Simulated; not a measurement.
# Bi in [Hg] 6p3: an all-electron calculation

Wanted: eigenvalues, radial structure and energy terms of neutral bismuth.

The numbers are computed with a radial shooting solver on a logarithmic mesh, Libxc functionals (Dirac Kohn-Sham, BLYP, spin-unpolarised, spherical densities, point nucleus; open shells are shared between the two j in proportion to 2j + 1), except any that are marked as measured or tabulated.

**1. The atom as given**

- element: bismuth (Z = 83)
- charge: 0
- electrons: 83
- configuration: [Hg] 6p3

The outer shells:

Bi
```
[Hg] core
6p [↑ ][↑ ][↑ ]
```

**2. Self-consistent calculation**

Settings of this run:

```text
Z 83
configuration [Hg] 6p3
relativity Dirac
functional b88,lyp
spin unpolarised
j_filling average
nucleus point
c 137.035999084
```

Command:

```sh
python run_ks.py task.json out
```

This one command runs every case of the session in turn.

What does the calculation give?

The runs gave:

```
                        quantity                   value
                    total energy     -21582.5698 hartree
exchange-correlation share of it                  1.85 %
                            −T/E                  1.1699
          highest occupied level        6p3/2, -3.961 eV
    most extended occupied level  6p3/2, <r> = 3.22 bohr
 radius at density 0.001 e/bohr³               4.80 bohr
    maxima of the radial density                       4
         ionisation energy, NIST         7.286 (exp.) eV
```

6 principal shells are occupied and 4 maxima appear in the radial density; where shells overlap, one shows as a shoulder or not at all. Relativity lifts −T/E to 1.170. Minus the highest eigenvalue, 3.961 eV, is 54 % of the tabulated ionisation energy (7.286 eV); the potential of a semilocal functional falls off too fast, so its top eigenvalue is too shallow. Spin polarisation and multiplet splitting are left out. Sharing an open shell by 2j + 1 raises it above the true ground level by a part of the spin-orbit splitting, which enters the differences from NIST.

**Sources of the measured values.**

From NIST: ionisation energy of Bi 7.28552 eV.

Timing: the run behind this took 0.18 s of wall time on one thread (processor not recorded).
